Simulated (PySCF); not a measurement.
# From one method to the next for AlI⁺

Aim: see what other levels and later steps give for AlI⁺.

Program: PySCF 2.14.0. Level of theory: method and basis as typed in the scripts. These are calculated values, not measurements.

8 further runs of the same task are left out: 1 for a known fault of the program, 7 that didn't finish.

## (1) The starting structure

AlI⁺: 2 atoms, charge 1, spin multiplicity 2.

Bond lengths: Al1–I2 2.735 Å.

## (2) The base run

Contents of input.py:

```python
from pyscf import gto, dft

mol = gto.M(
    atom='Al 0 0 0; I 0 0 2.735',
    basis='def2-svp',
    ecp={'I': 'def2-svp'},
    charge=1,
    spin=1,
    symmetry=True,
    verbose=4,
)
mf = dft.UKS(mol, xc='r2scan')
mf.kernel()
mf.dip_moment()
print('orbital energies (hartree):', [e[max(0, n-3):n+3].round(4) for e, n in zip(mf.mo_energy, mol.nelec)])
```

Run with:

```sh
OMP_NUM_THREADS=1 python input.py
```

What it wrote:

```text
[lines on the frontier levels of each cycle are left out]
PySCF version 2.14.0

[INPUT] verbose = 4
[INPUT] num. atoms = 2
[INPUT] num. electrons = 37
[INPUT] charge = 1
[INPUT] spin (= nelec alpha-beta = 2S) = 1
[INPUT] symmetry True subgroup None
[INPUT] Mole.unit = angstrom
[INPUT] Symbol           X                Y                Z      unit          X                Y                Z       unit  Magmom
[INPUT]  1 Al     0.000000000000   0.000000000000   0.000000000000 AA    0.000000000000   0.000000000000   0.000000000000 Bohr   0.0
[INPUT]  2 I      0.000000000000   0.000000000000   2.735000000000 AA    0.000000000000   0.000000000000   5.168400950685 Bohr   0.0

nuclear repulsion = 62.8821182994516
point group symmetry = Coov
symmetry origin: [0.         0.         4.15038258]
symmetry axis x: [1. 0. 0.]
symmetry axis y: [0. 1. 0.]
symmetry axis z: [0. 0. 1.]
num. orbitals of irrep A1 = 18
num. orbitals of irrep E1x = 10
num. orbitals of irrep E1y = 10
num. orbitals of irrep E2x = 3
num. orbitals of irrep E2y = 3
number of shells = 18
number of NR pGTOs = 97
number of NR cGTOs = 44
basis = def2-svp
ecp = {'I': 'def2-svp'}

******** <class 'pyscf.dft.uks_symm.SymAdaptedUKS'> ********
method = SymAdaptedUKS
initial guess = minao
damping factor = 0
level_shift factor = 0
DIIS = <class 'pyscf.scf.diis.CDIIS'>
diis_start_cycle = 1
diis_space = 8
diis_damp = 0
SCF conv_tol = 1e-09
SCF conv_tol_grad = None
SCF max_cycles = 50
direct_scf = True
direct_scf_tol = 1e-13
number electrons alpha = 19  beta = 18
XC library pyscf.dft.libxc version 7.0.0
    S. Lehtola, C. Steigemann, M. J.T. Oliveira, and M. A.L. Marques.,  SoftwareX 7, 1–5 (2018)
XC functionals = r2scan
    J. W. Furness, A. D. Kaplan, J. Ning, J. P. Perdew, and J. Sun.,  J. Phys. Chem. Lett. 11, 8208-8215 (2020)
    J. W. Furness, A. D. Kaplan, J. Ning, J. P. Perdew, and J. Sun.,  J. Phys. Chem. Lett. 11, 9248-9248 (2020)
    J. W. Furness, A. D. Kaplan, J. Ning, J. P. Perdew, and J. Sun.,  J. Phys. Chem. Lett. 11, 8208-8215 (2020)
    J. W. Furness, A. D. Kaplan, J. Ning, J. P. Perdew, and J. Sun.,  J. Phys. Chem. Lett. 11, 9248-9248 (2020)
radial grids:
    Treutler-Ahlrichs [JCP 102, 346 (1995); DOI:10.1063/1.469408] (M4) radial grids

becke partition: Becke, JCP 88, 2547 (1988); DOI:10.1063/1.454033
pruning grids: <function nwchem_prune>
grids dens level: 3
symmetrized grids: True
atomic radii adjust function: <function treutler_atomic_radii_adjust>
small_rho_cutoff = 0
Freeze 0 electrons in irreps []
    37 free electrons in irreps A1 E1x E1y E2x E2y
Set gradient conv threshold to 3.16228e-05
tot grids = 41144
init E= -509.053203742593

cycle= 1 E= -537.819426848225  delta_E= -28.8  |g|= 2.21  |ddm|= 6.12
cycle= 2 E= -531.804774454112  delta_E= 6.01  |g|= 2.76  |ddm|= 6.11
cycle= 3 E= -539.198883551919  delta_E= -7.39  |g|= 0.677  |ddm|= 4.44

cycle= 4 E= -537.399143732274  delta_E=  1.8  |g|= 1.36  |ddm|= 3.15
cycle= 5 E= -539.808851424288  delta_E= -2.41  |g|= 0.196  |ddm|= 1.98
cycle= 6 E= -539.834272611777  delta_E= -0.0254  |g|= 0.101  |ddm|= 0.377
cycle= 7 E= -539.845582068977  delta_E= -0.0113  |g|= 0.0203  |ddm|= 0.194
cycle= 8 E= -539.846287537905  delta_E= -0.000705  |g|= 0.0114  |ddm|= 0.0745
cycle= 9 E= -539.846469271184  delta_E= -0.000182  |g|= 0.00356  |ddm|= 0.0367
cycle= 10 E= -539.846490017959  delta_E= -2.07e-05  |g|= 0.000829  |ddm|= 0.0104
cycle= 11 E= -539.84649095143  delta_E= -9.33e-07  |g|= 5.34e-05  |ddm|= 0.00217
cycle= 12 E= -539.846490960472  delta_E= -9.04e-09  |g|= 2.76e-05  |ddm|= 0.00036
cycle= 13 E= -539.846490961548  delta_E= -1.08e-09  |g|= 3.69e-06  |ddm|= 8.09e-05
cycle= 14 E= -539.84649096155  delta_E= -1.71e-12  |g|= 3.51e-06  |ddm|= 4.13e-06
Extra cycle  E= -539.84649096155  delta_E= 3.41e-13  |g|= 3.34e-06  |ddm|= 2.7e-06
converged SCF energy = -539.84649096155  <S^2> = 0.76378099  2S+1 = 2.0137338

WARN: System has nonzero charge 1; the dipole moment is origin-dependent.
Location of origin: [0. 0. 0.]

Dipole moment(X, Y, Z, Debye):  0.00000,  0.00000,  1.79801
orbital energies (hartree): [array([-0.4833, -0.4541, -0.4541, -0.3255, -0.3255, -0.2555]), array([-0.558 , -0.4483, -0.4483, -0.4205, -0.295 , -0.295 ])]
```

Wall time 3.4 s (1 thread of Intel Xeon 6975P-C, shared host); peak memory 0.21 GiB.

It gives: E(SCF) = -539.846491 Eh, 14 cycles, ⟨S²⟩ = 0.764.

The bond length is a typed value, not an optimised one. The dipole of an ion depends on the origin.

## (3) Wb97x

Edit 1 changes functional: r2scan → wb97x.

input.py, as its differences from that of step 2:

```diff
@@ -11,3 +11,3 @@
 )
-mf = dft.UKS(mol, xc='r2scan')
+mf = dft.UKS(mol, xc='wb97x')
 mf.kernel()
```

Run with:

```sh
OMP_NUM_THREADS=1 python input.py
```

What it wrote:

```text
[lines on the frontier levels of each cycle are left out]
[... 47 set-up lines left out, the same as in an earlier log ...]
XC functionals = wb97x
    J.-D. Chai and M. Head-Gordon.,  J. Chem. Phys. 128, 084106 (2008)
[... 13 set-up lines left out, the same as in an earlier log ...]
init E= -508.684041496547

cycle= 1 E= -538.32801678935  delta_E= -29.6  |g|=  1.9  |ddm|= 5.69
cycle= 2 E= -535.349435268733  delta_E= 2.98  |g|= 1.99  |ddm|=    5
cycle= 3 E= -539.31060198916  delta_E= -3.96  |g|= 0.621  |ddm|= 3.58
cycle= 4 E= -539.759482608029  delta_E= -0.449  |g|= 0.136  |ddm|= 1.49
cycle= 5 E= -539.784142034247  delta_E= -0.0247  |g|= 0.0598  |ddm|= 0.366
cycle= 6 E= -539.78946093861  delta_E= -0.00532  |g|= 0.0274  |ddm|= 0.141
cycle= 7 E= -539.791789219721  delta_E= -0.00233  |g|= 0.00977  |ddm|= 0.109
cycle= 8 E= -539.792276594411  delta_E= -0.000487  |g|= 0.00428  |ddm|= 0.0625
cycle= 9 E= -539.792399426089  delta_E= -0.000123  |g|= 0.00172  |ddm|= 0.0407
cycle= 10 E= -539.792415595248  delta_E= -1.62e-05  |g|= 0.000578  |ddm|= 0.0146
cycle= 11 E= -539.792417137655  delta_E= -1.54e-06  |g|= 8.42e-05  |ddm|= 0.00482
cycle= 12 E= -539.792417159796  delta_E= -2.21e-08  |g|= 2.35e-05  |ddm|= 0.000465
cycle= 13 E= -539.792417161895  delta_E= -2.1e-09  |g|= 7.46e-06  |ddm|= 0.000128
cycle= 14 E= -539.792417162127  delta_E= -2.32e-10  |g|= 1.91e-06  |ddm|= 3.61e-05
Extra cycle  E= -539.792417162138  delta_E= -1.06e-11  |g|= 1.2e-06  |ddm|= 5.58e-06
converged SCF energy = -539.792417162138  <S^2> = 0.7703357  2S+1 = 2.0202334

WARN: System has nonzero charge 1; the dipole moment is origin-dependent.
Location of origin: [0. 0. 0.]

Dipole moment(X, Y, Z, Debye):  0.00000,  0.00000,  1.91126
orbital energies (hartree): [array([-0.5803, -0.5663, -0.5663, -0.2209, -0.2209, -0.1608]), array([-0.6618, -0.5588, -0.5588, -0.3383, -0.2127, -0.2127])]
```

Run time: 3.3 s. Hardware: 1 thread of Intel Xeon 6975P-C, shared host.

Outcome: E(SCF) = -539.792417 Eh, 14 cycles, ⟨S²⟩ = 0.770.

## (4) Population analysis

Edit 2 changes step after the SCF: none → analyze.

input.py, as its differences from that of step 2:

```diff
@@ -13,2 +13,3 @@
 mf.kernel()
+mf.mulliken_pop()
 mf.dip_moment()
```

Run with:

```sh
OMP_NUM_THREADS=1 python input.py
```

What it wrote:

```text
[lines on the frontier levels of each cycle are left out]
[... 65 set-up lines left out, the same as in an earlier log ...]
init E= -509.053203742593

cycle= 1 E= -537.819426848225  delta_E= -28.8  |g|= 2.21  |ddm|= 6.12
cycle= 2 E= -531.804774454112  delta_E= 6.01  |g|= 2.76  |ddm|= 6.11
cycle= 3 E= -539.198883551919  delta_E= -7.39  |g|= 0.677  |ddm|= 4.44

cycle= 4 E= -537.399143732274  delta_E=  1.8  |g|= 1.36  |ddm|= 3.15
cycle= 5 E= -539.808851424288  delta_E= -2.41  |g|= 0.196  |ddm|= 1.98
cycle= 6 E= -539.834272611777  delta_E= -0.0254  |g|= 0.101  |ddm|= 0.377
cycle= 7 E= -539.845582068977  delta_E= -0.0113  |g|= 0.0203  |ddm|= 0.194
cycle= 8 E= -539.846287537905  delta_E= -0.000705  |g|= 0.0114  |ddm|= 0.0745
cycle= 9 E= -539.846469271184  delta_E= -0.000182  |g|= 0.00356  |ddm|= 0.0367
cycle= 10 E= -539.846490017959  delta_E= -2.07e-05  |g|= 0.000829  |ddm|= 0.0104
cycle= 11 E= -539.84649095143  delta_E= -9.33e-07  |g|= 5.34e-05  |ddm|= 0.00217
cycle= 12 E= -539.846490960472  delta_E= -9.04e-09  |g|= 2.76e-05  |ddm|= 0.00036
cycle= 13 E= -539.846490961548  delta_E= -1.08e-09  |g|= 3.69e-06  |ddm|= 8.09e-05
cycle= 14 E= -539.84649096155  delta_E= -1.71e-12  |g|= 3.51e-06  |ddm|= 4.13e-06
Extra cycle  E= -539.84649096155  delta_E= 3.41e-13  |g|= 3.34e-06  |ddm|= 2.7e-06
converged SCF energy = -539.84649096155  <S^2> = 0.76378099  2S+1 = 2.0137338
 ** Mulliken pop       alpha | beta **
pop of  0 Al 1s        0.99986 | 0.99978
pop of  0 Al 2s        0.99661 | 0.99362
pop of  0 Al 3s        0.84784 | 0.53938
pop of  0 Al 4s        0.09382 | 0.05884
pop of  0 Al 2px       0.98555 | 0.98626
pop of  0 Al 2py       0.98555 | 0.98626
pop of  0 Al 2pz       0.98755 | 0.98635
pop of  0 Al 3px       0.03814 | 0.03494
pop of  0 Al 3py       0.03814 | 0.03494
pop of  0 Al 3pz       0.16680 | 0.05423
pop of  0 Al 4px       0.03457 | 0.03227
pop of  0 Al 4py       0.03457 | 0.03227
pop of  0 Al 4pz       0.08500 | 0.01477
pop of  0 Al 3dxy     -0.00000 | -0.00000
pop of  0 Al 3dyz      0.00417 | 0.00630
pop of  0 Al 3dz^2     0.01126 | 0.00583
pop of  0 Al 3dxz      0.00417 | 0.00630
pop of  0 Al 3dx2-y2   -0.00000 | -0.00000
pop of  1 I 4s        0.91437 | 0.91437
pop of  1 I 5s        0.11164 | 0.11182
pop of  1 I 6s        0.68491 | 0.68887
pop of  1 I 7s        0.28240 | 0.27870
pop of  1 I 4px       0.48600 | 0.48626
pop of  1 I 4py       0.48600 | 0.48626
pop of  1 I 4pz       0.48877 | 0.50658
pop of  1 I 5px       0.52403 | 0.52379
pop of  1 I 5py       0.52403 | 0.52379
pop of  1 I 5pz       0.52003 | 0.49797
pop of  1 I 6px       0.48582 | 0.48188
pop of  1 I 6py       0.48582 | 0.48188
pop of  1 I 6pz       0.45419 | 0.17797
pop of  1 I 7px       0.44009 | 0.44659
pop of  1 I 7py       0.44009 | 0.44659
pop of  1 I 7pz       0.34856 | 0.16343
pop of  1 I 4dxy      0.97946 | 0.97957
pop of  1 I 4dyz      0.97851 | 0.97958
pop of  1 I 4dz^2     0.97807 | 0.97979
pop of  1 I 4dxz      0.97851 | 0.97958
pop of  1 I 4dx2-y2    0.97946 | 0.97957
pop of  1 I 5dxy      0.02054 | 0.02043
pop of  1 I 5dyz      0.02313 | 0.02211
pop of  1 I 5dz^2     0.02832 | 0.02769
pop of  1 I 5dxz      0.02313 | 0.02211
pop of  1 I 5dx2-y2    0.02054 | 0.02043
In total            19.00000 | 18.00000
 ** Mulliken atomic charges   ( Nelec_alpha | Nelec_beta ) **
charge of  0Al =      0.91404  (     6.31359      5.77238 )
charge of  1I =      0.08596  (    12.68641     12.22762 )

WARN: System has nonzero charge 1; the dipole moment is origin-dependent.
Location of origin: [0. 0. 0.]

Dipole moment(X, Y, Z, Debye):  0.00000,  0.00000,  1.79801
orbital energies (hartree): [array([-0.4833, -0.4541, -0.4541, -0.3255, -0.3255, -0.2555]), array([-0.558 , -0.4483, -0.4483, -0.4205, -0.295 , -0.295 ])]
```

Wall time 3.4 s (1 thread of Intel Xeon 6975P-C, shared host).

This run: E(SCF) = -539.846491 Eh (no change), 14 cycles, ⟨S²⟩ = 0.764.

## (5) Camb3lyp

Edit 3 changes functional: r2scan → camb3lyp.

input.py, as its differences from that of step 2:

```diff
@@ -11,3 +11,3 @@
 )
-mf = dft.UKS(mol, xc='r2scan')
+mf = dft.UKS(mol, xc='camb3lyp')
 mf.kernel()
```

Run with:

```sh
OMP_NUM_THREADS=1 python input.py
```

What it wrote:

```text
[lines on the frontier levels of each cycle are left out]
[... 47 set-up lines left out, the same as in an earlier log ...]
XC functionals = camb3lyp
    T. Yanai, D. P. Tew, and N. C. Handy.,  Chem. Phys. Lett. 393, 51 (2004)
[... 13 set-up lines left out, the same as in an earlier log ...]
init E= -508.764048214245

cycle= 1 E= -538.137177761394  delta_E= -29.4  |g|= 1.97  |ddm|= 5.84
cycle= 2 E= -533.606164012516  delta_E= 4.53  |g|= 2.27  |ddm|= 5.43
cycle= 3 E= -539.194330163217  delta_E= -5.59  |g|= 0.637  |ddm|= 3.93

cycle= 4 E= -539.473176191275  delta_E= -0.279  |g|= 0.523  |ddm|= 2.33
cycle= 5 E= -539.741406377817  delta_E= -0.268  |g|= 0.089  |ddm|= 1.39
cycle= 6 E= -539.758259628029  delta_E= -0.0169  |g|= 0.0329  |ddm|= 0.325
cycle= 7 E= -539.760721723728  delta_E= -0.00246  |g|= 0.0147  |ddm|= 0.116
cycle= 8 E= -539.761417915804  delta_E= -0.000696  |g|= 0.00513  |ddm|= 0.0729
cycle= 9 E= -539.761518385258  delta_E= -0.0001  |g|= 0.00214  |ddm|= 0.0314
cycle= 10 E= -539.761535250641  delta_E= -1.69e-05  |g|= 0.000768  |ddm|= 0.0121
cycle= 11 E= -539.761538105517  delta_E= -2.85e-06  |g|= 0.000114  |ddm|= 0.00636
cycle= 12 E= -539.761538179882  delta_E= -7.44e-08  |g|= 2.83e-05  |ddm|= 0.000969
cycle= 13 E= -539.761538184172  delta_E= -4.29e-09  |g|= 1.04e-05  |ddm|= 0.000209
cycle= 14 E= -539.76153818462  delta_E= -4.48e-10  |g|= 2.52e-06  |ddm|= 5.29e-05
Extra cycle  E= -539.761538184637  delta_E= -1.68e-11  |g|= 1.06e-06  |ddm|= 8.49e-06
converged SCF energy = -539.761538184637  <S^2> = 0.76695098  2S+1 = 2.0168798

WARN: System has nonzero charge 1; the dipole moment is origin-dependent.
Location of origin: [0. 0. 0.]

Dipole moment(X, Y, Z, Debye):  0.00000,  0.00000,  1.93073
orbital energies (hartree): [array([-0.5478, -0.5293, -0.5293, -0.2578, -0.2578, -0.1966]), array([-0.6285, -0.5229, -0.5229, -0.37  , -0.2453, -0.2453])]
```

Run time: 3.4 s. Hardware: 1 thread of Intel Xeon 6975P-C, shared host.

This run: E(SCF) = -539.761538 Eh, 14 cycles, ⟨S²⟩ = 0.767.

## (6) M062x

Edit 4 changes functional: r2scan → m062x.

input.py, as its differences from that of step 2:

```diff
@@ -11,3 +11,3 @@
 )
-mf = dft.UKS(mol, xc='r2scan')
+mf = dft.UKS(mol, xc='m062x')
 mf.kernel()
```

Run with:

```sh
OMP_NUM_THREADS=1 python input.py
```

What it wrote:

```text
[lines on the frontier levels of each cycle are left out]
[... 47 set-up lines left out, the same as in an earlier log ...]
XC functionals = m062x
    Y. Zhao and D. G. Truhlar.,  Theor. Chem. Acc. 120, 215 (2008)
    Y. Zhao and D. G. Truhlar.,  Theor. Chem. Acc. 120, 215 (2008)
[... 13 set-up lines left out, the same as in an earlier log ...]
init E= -508.617189091436

cycle= 1 E= -538.086068679803  delta_E= -29.5  |g|= 1.87  |ddm|= 5.78
cycle= 2 E= -533.788758988632  delta_E=  4.3  |g|=  2.2  |ddm|= 5.39
cycle= 3 E= -539.150418112816  delta_E= -5.36  |g|= 0.607  |ddm|= 3.92

cycle= 4 E= -539.348076510345  delta_E= -0.198  |g|= 0.582  |ddm|= 2.26
cycle= 5 E= -539.640649170471  delta_E= -0.293  |g|= 0.159  |ddm|= 0.614
cycle= 6 E= -539.671432102018  delta_E= -0.0308  |g|= 0.02  |ddm|= 0.321
cycle= 7 E= -539.672328320089  delta_E= -0.000896  |g|= 0.0104  |ddm|= 0.0773
cycle= 8 E= -539.672542417095  delta_E= -0.000214  |g|= 0.00442  |ddm|= 0.0325
cycle= 9 E= -539.672612074589  delta_E= -6.97e-05  |g|= 0.00141  |ddm|= 0.0241
cycle= 10 E= -539.672625236248  delta_E= -1.32e-05  |g|= 0.000646  |ddm|= 0.0118
cycle= 11 E= -539.67262815647  delta_E= -2.92e-06  |g|= 0.000276  |ddm|= 0.00676
cycle= 12 E= -539.672628499628  delta_E= -3.43e-07  |g|= 4.77e-05  |ddm|= 0.00252
cycle= 13 E= -539.672628507854  delta_E= -8.23e-09  |g|= 1.85e-05  |ddm|= 0.000361
cycle= 14 E= -539.672628508435  delta_E= -5.81e-10  |g|= 1.5e-05  |ddm|= 6.63e-05
Extra cycle  E= -539.672628508477  delta_E= -4.22e-11  |g|= 1.42e-05  |ddm|= 1.23e-05
converged SCF energy = -539.672628508477  <S^2> = 0.77150019  2S+1 = 2.0213859

WARN: System has nonzero charge 1; the dipole moment is origin-dependent.
Location of origin: [0. 0. 0.]

Dipole moment(X, Y, Z, Debye):  0.00000,  0.00000,  1.72032
orbital energies (hartree): [array([-0.5403, -0.527 , -0.527 , -0.2694, -0.2694, -0.2069]), array([-0.6112, -0.517 , -0.517 , -0.3689, -0.2589, -0.2589])]
```

It took 3.5 s on 1 thread of Intel Xeon 6975P-C, shared host.

Outcome: E(SCF) = -539.672629 Eh, 14 cycles, ⟨S²⟩ = 0.772.

## (7) All runs together

```
                run  E(SCF) (hartree)  from base (eV)  cycles  gap, α spin (eV)
               base       -539.846491               0      14              3.50
              wb97x       -539.792417  not comparable      14              9.40
population analysis       -539.846491          0.0000      14              3.50
           camb3lyp       -539.761538  not comparable      14              7.39
              m062x       -539.672629  not comparable      14              7.01
```

Wall time on 1 thread of Intel Xeon 6975P-C, shared host, start-up included: base 3.4 s; wb97x 3.3 s; population analysis 3.4 s; camb3lyp 3.4 s; m062x 3.5 s.

In words: The α-spin gap between the frontier levels is 3.5 eV with r2scan (0 % exact exchange) and 7.0 eV with m062x (54 %): exact exchange opens it. A lower total energy from another functional means nothing by itself.
